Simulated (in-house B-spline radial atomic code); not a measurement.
**Cm²⁴⁺: ionisation energy by several methods**

Aim: the ionisation energy of Cm²⁴⁺ by several methods, each as the difference of two self-consistent energies (Cm²⁴⁺ and the next ion, [Xe] 4f14 5d3).

The numbers are computed with in-house B-spline radial atomic code version 1 (Dirac-Coulomb, several functionals; spherical all-electron atom at the radial basis limit), except any that are marked as measured or tabulated.

## (1) The atom as given

| Item | Value |
| --- | --- |
| element | curium (Z = 96) |
| charge | +24 |
| electrons | 72 |
| configuration | [Xe] 4f14 5d4 |
| nucleus | Fermi, rms radius 5.815 fm |

The outer shells:

[Xe] 4f14 5d4
```
[Xe] core
4f [↑↓][↑↓][↑↓][↑↓][↑↓][↑↓][↑↓]
5d [↑ ][↑ ][↑ ][↑ ][  ]
```

The boxes only draw the filling; these runs are spin-restricted and spherical.

## (2) exchange-only LDA

The run's settings:

```ini
Z = 96
electrons = 72.0
configuration = [Xe] 4f14 5d4
hamiltonian = dirac
method = lda,
spin_polarised = False
nucleus = fermi
rms_radius = 5.815319278795736
mass_number = 247
atomic_mass = 247.070352678
speed_of_light = 137.035999084
```

Main fields of the result record, rounded:

```text
{
  "status": "converged",
  "scf [iteration, energy, orbital gradient]": [
    [1, -30961.7107728, 4.36],
    [2, -31061.7335906, 2.64],
    [3, -31097.3846546, 0.614],
    [4, -31099.7971512, 0.16],
    [5, -31099.9034721, 0.0788],
    [6, -31099.9443271, 0.00771],
    [7, -31099.9445832, 3.47e-05],
    [8, -31099.9445832, 3e-06],
    [9, -31099.9445832, 8.7e-08]
  ],
  "energy [hartree]": {"total": -31099.9445832, "kinetic": 39005.7739471, "nuclear": -79545.6317431, "coulomb": 9910.01028486, "xc": -470.097072028},
  "breit [hartree]": {"gaunt": 49.05099, "retardation": -5.143873, "frequency_dependence": -1.224478},
  "qed [hartree]": {"self_energy": 40.85796, "uehling": -10.89864, "wichmann_kroll": 0.6078943},
  "recoil [hartree]": 0.03848764,
  "total_with_corrections [hartree]": -31026.6562455,
  "orbitals [hartree, bohr; first row names the columns]": [
    ["name", "occ", "eps", "<r>", "<r^2>", "<1/r>", "r_max", "density_at_nucleus", "small_component", "breit_shift", "self_energy", "hyperfine_A/g_I (MHz)"],
    ["1s1/2", 2.0, -4735.5665, 0.012818, 0.0002322, 132.26, 0.0075175, 2973500.0, 0.14049, 21.811, 15.32, 551950000.0],
    ["2s1/2", 2.0, -916.83761, 0.052931, 0.0033934, 33.787, 0.045492, 529000.0, 0.033421, 3.0608, 2.6256, 90446000.0],
    ["2p1/2", 2.0, -887.52524, 0.042554, 0.0023104, 33.812, 0.032019, 66618.0, 0.033659, 4.8613, 0.43095, 30981000.0],
    ["2p3/2", 4.0, -713.5328, 0.053338, 0.0034693, 23.942, 0.041488, "-", 0.027936, 2.9608, 0.346, 1849400.0],
    ["3s1/2", 2.0, -250.59941, 0.138, 0.021963, 12.243, 0.12865, 127270.0, 0.011558, 0.74284, 0.62652, 21480000.0],
    ["3p1/2", 2.0, -236.95811, 0.12919, 0.019604, 12.17, 0.11864, 18089.0, 0.011543, 1.1109, 0.12748, 7589400.0],
    ["3p3/2", 4.0, -196.37126, 0.1485, 0.025653, 9.5504, 0.13735, "-", 0.0098525, 0.69212, 0.09879, 452180.0],
    ["3d3/2", 4.0, -174.59885, 0.12766, 0.019126, 9.4572, 0.10516, "-", 0.0097522, 0.616, 0.0003748, 240260.0],
    ["3d5/2", 6.0, -166.55416, 0.13329, 0.020721, 8.9526, 0.11007, "-", 0.0093415, 0.48073, 0.017698, 88731.0],
    ["4s1/2", 2.0, -80.846082, 0.29786, 0.10031, 5.2773, 0.28512, 35585.0, 0.0043001, 0.21438, 0.17406, 5986000.0],
    ["4p1/2", 2.0, -74.56158, 0.29503, 0.099228, 5.1757, 0.28033, 5067.9, 0.0042082, 0.30479, 0.034385, 2078000.0],
    ["4p3/2", 4.0, -63.638779, 0.33208, 0.12522, 4.2743, 0.31594, "-", 0.0035571, 0.18354, 0.026382, 122480.0],
    ["4d3/2", 4.0, -53.59526, 0.32623, 0.12251, 4.1062, 0.30257, "-", 0.0033531, 0.1494, 0.00065056, 60561.0],
    ["4d5/2", 6.0, -51.601146, 0.33694, 0.13043, 3.9291, 0.31257, "-", 0.0032007, 0.11477, 0.0048232, 22227.0],
    ["5s1/2", 2.0, -33.408726, 0.59094, 0.38946, 2.4794, 0.57555, 10399.0, 0.0015802, 0.063913, 0.050777, 1747600.0],
    ["5p1/2", 2.0, -30.76884, 0.60497, 0.40957, 2.389, 0.58635, 1439.3, 0.0015012, 0.085683, 0.0096741, 586560.0],
    ["5p3/2", 4.0, -27.648235, 0.66683, 0.49672, 2.0741, 0.65026, "-", 0.0013048, 0.05237, 0.0076763, 35760.0],
    ["4f5/2", 6.0, -38.386009, 0.31997, 0.11891, 3.6916, 0.2618, "-", 0.0028725, 0.079227, -0.00097305, 11505.0],
    ["4f7/2", 8.0, -37.83965, 0.32503, 0.12252, 3.6257, 0.26608, "-", 0.0028106, 0.063102, 0.00079788, 6080.5],
    ["5d3/2", 1.6, -23.571565, 0.70234, 0.55451, 1.9237, 0.67847, "-", 0.0011609, 0.03868, 0.00021373, 16432.0],
    ["5d5/2", 2.4, -23.028729, 0.71929, 0.58125, 1.8651, 0.69636, "-", 0.0011216, 0.029647, 0.0013537, 6113.8]
  ],
  "sum_r [bohr^k]": {"-1": 828.8069, "1": 21.1386, "2": 10.14575},
  "density_at_nucleus [bohr^-3]": 7533975.0,
  "radius_at_0.001 [bohr]": 1.619,
  "radius_enclosing [bohr]": {"0.5": 0.2412, "0.9": 0.6287, "0.99": 0.9983},
  "slater [hartree]": {
    "F0(5p1/2,5p1/2)": 1.4811,
    "F0(5p1/2,5p3/2)": 1.4046,
    "G2(5p1/2,5p3/2)": 0.707,
    "F0(5p1/2,5d3/2)": 1.3627,
    "G1(5p1/2,5d3/2)": 0.85181,
    "F0(5p1/2,5d5/2)": 1.3423,
    "G3(5p1/2,5d5/2)": 0.5143,
    "F0(5p3/2,5p3/2)": 1.3433,
    "F2(5p3/2,5p3/2)": 0.72375,
    "F0(5p3/2,5d3/2)": 1.3076,
    "F2(5p3/2,5d3/2)": 0.69661,
    "G1(5p3/2,5d3/2)": 0.88417,
    "G3(5p3/2,5d3/2)": 0.56527,
    "F0(5p3/2,5d5/2)": 1.2905,
    "F2(5p3/2,5d5/2)": 0.6852,
    "G1(5p3/2,5d5/2)": 0.86661,
    "G3(5p3/2,5d5/2)": 0.55315,
    "F0(5d3/2,5d3/2)": 1.2756,
    "F2(5d3/2,5d3/2)": 0.67729,
    "F0(5d3/2,5d5/2)": 1.2601,
    "F2(5d3/2,5d5/2)": 0.66878,
    "G2(5d3/2,5d5/2)": 0.66615,
    "G4(5d3/2,5d5/2)": 0.46095,
    "F0(5d5/2,5d5/2)": 1.2454,
    "F2(5d5/2,5d5/2)": 0.66197,
    "F4(5d5/2,5d5/2)": 0.45797
  },
  "ionisation_energy [hartree]": 23.8316898,
  "ionisation_energy_with_corrections [hartree]": 23.8205522
}
```

Run time: 2.4 s. Hardware: 1 thread, shared host.

The run also solves the next ion with the same method; the record keeps the difference, ionisation_energy. radius_at_0.001 is where the density falls to 0.001 electrons per bohr³.

Radial density 4πr²n(r) and radial functions P(r) = rR(r):

```csv
r (bohr),4πr²n,5p3/2,5d5/2
0.00126,38.35,0.0060,0.0000
0.00188,60.50,0.0123,0.0001
0.00280,89.71,0.0249,0.0004
0.00418,122.2,0.0492,0.0013
0.00624,147.2,0.0939,0.0038
0.00931,151.3,0.1699,0.0111
0.0139,137.1,0.2828,0.0310
0.0207,138.3,0.4094,0.0802
0.0309,174.6,0.4633,0.1877
0.0461,181.9,0.2819,0.3736
0.0688,151.6,-0.2118,0.5729
0.103,181.1,-0.6341,0.5243
0.153,143.0,-0.2126,-0.0529
0.228,122.7,0.7780,-0.7811
0.341,109.6,0.4811,-0.4747
0.508,44.47,-1.0899,0.8758
0.758,22.03,-1.3615,1.3794
1.13,2.276,-0.4228,0.5824
1.69,0.01680,-0.0281,0.0604
2.52,3.207e-06,-0.0002,0.0009
```

On the record's full grid the radial density has clear maxima near r = 0.0076, 0.038, 0.10, 0.28 bohr.

## (3) LDA (PW92)

Changes to the settings of step 2:

```diff
@@ -4,3 +4,3 @@
 hamiltonian = dirac
-method = lda,
+method = lda,pw
 spin_polarised = False
```

Result record:

```text
{
  "status": "converged",
  "scf [iteration, energy, orbital gradient]": [
    [1, -30970.0242966, 4.36],
    [2, -31070.3282402, 2.64],
    [3, -31105.9842955, 0.615],
    [4, -31108.401508, 0.16],
    [5, -31108.5083965, 0.079],
    [6, -31108.549366, 0.00769],
    [7, -31108.5496191, 3.44e-05],
    [8, -31108.5496191, 3.15e-06],
    [9, -31108.5496191, 8.33e-08]
  ],
  "energy [hartree]": {"total": -31108.5496191, "kinetic": 39008.0795614, "nuclear": -79549.1952928, "coulomb": 9911.30990542, "xc": -478.743793121},
  "breit [hartree]": {"gaunt": 49.05398, "retardation": -5.144326, "frequency_dependence": -1.224546},
  "qed [hartree]": {"self_energy": 40.85851, "uehling": -10.89877, "wichmann_kroll": 0.6079013},
  "recoil [hartree]": 0.03850347,
  "total_with_corrections [hartree]": -31035.258368,
  "orbitals [hartree, bohr; first row names the columns]": [
    ["name", "occ", "eps", "<r>"],
    ["1s1/2", 2.0, -4735.7231, 0.012818],
    ["2s1/2", 2.0, -916.9701, 0.05293],
    ["2p1/2", 2.0, -887.66096, 0.042554],
    ["2p3/2", 4.0, -713.66433, 0.053337],
    ["3s1/2", 2.0, -250.71763, 0.138],
    ["3p1/2", 2.0, -237.07741, 0.12918],
    ["3p3/2", 4.0, -196.48834, 0.14849],
    ["3d3/2", 4.0, -174.71744, 0.12766],
    ["3d5/2", 6.0, -166.67209, 0.13329],
    ["4s1/2", 2.0, -80.954861, 0.29785],
    ["4p1/2", 2.0, -74.670484, 0.29502],
    ["4p3/2", 4.0, -63.745819, 0.33205],
    ["4d3/2", 4.0, -53.702355, 0.32619],
    ["4d5/2", 6.0, -51.707687, 0.33689],
    ["5s1/2", 2.0, -33.502398, 0.59077],
    ["5p1/2", 2.0, -30.861823, 0.60476],
    ["5p3/2", 4.0, -27.738252, 0.66652],
    ["4f5/2", 6.0, -38.492626, 0.31991],
    ["4f7/2", 8.0, -37.946022, 0.32496],
    ["5d3/2", 1.6, -23.659567, 0.70187],
    ["5d5/2", 2.4, -23.115839, 0.71878]
  ],
  "sum_r [bohr^k]": {"-1": 828.844, "1": 21.13305, "2": 10.13834},
  "ionisation_energy [hartree]": 23.919157,
  "ionisation_energy_with_corrections [hartree]": 23.9080122
}
```

Run time: 2.3 s. Hardware: 1 thread, shared host.

## (4) Results

| method | rung | total energy (hartree) | ΔSCF (eV) | with Breit, QED, recoil (eV) | −ε highest (eV) | corrected ΔSCF less tabulated (eV) |
| --- | --- | --- | --- | --- | --- | --- |
| exchange-only LDA | LDA | -31099.9446 | 648.49 | 648.19 | 626.64 (5d5/2) | -8.81 |
| LDA (PW92) | LDA | -31108.5496 | 650.87 | 650.57 | 629.01 (5d5/2) | -6.43 |

Tables give 657 ± 4 eV (tabulated theoretical; NIST Atomic Spectra Database) for the ionisation energy. LDA (PW92) misses by -6.43 eV, the least, and exchange-only LDA by -8.81 eV (1.3 %), the most. All methods miss on the same side by much the same amount, which points to something that they share. Open shells are averaged (over orientations, and over spins where the run is restricted), while tables refer to the lowest levels. For the semilocal functionals minus the highest level recovers only 97 % of their own ΔSCF value, a mark of self-interaction.

Members of this set that are not shown: 2 used exact exchange with fractional occupations of an open shell, which is unsound here.

Cost against accuracy (CPU time on one thread of a shared host; * marks runs that also wrote radial tables):

| method | CPU time | miss (eV) |
| --- | --- | --- |
| LDA (PW92) | 2.3 s | -6.43 |
| exchange-only LDA* | 2.4 s | -8.81 |
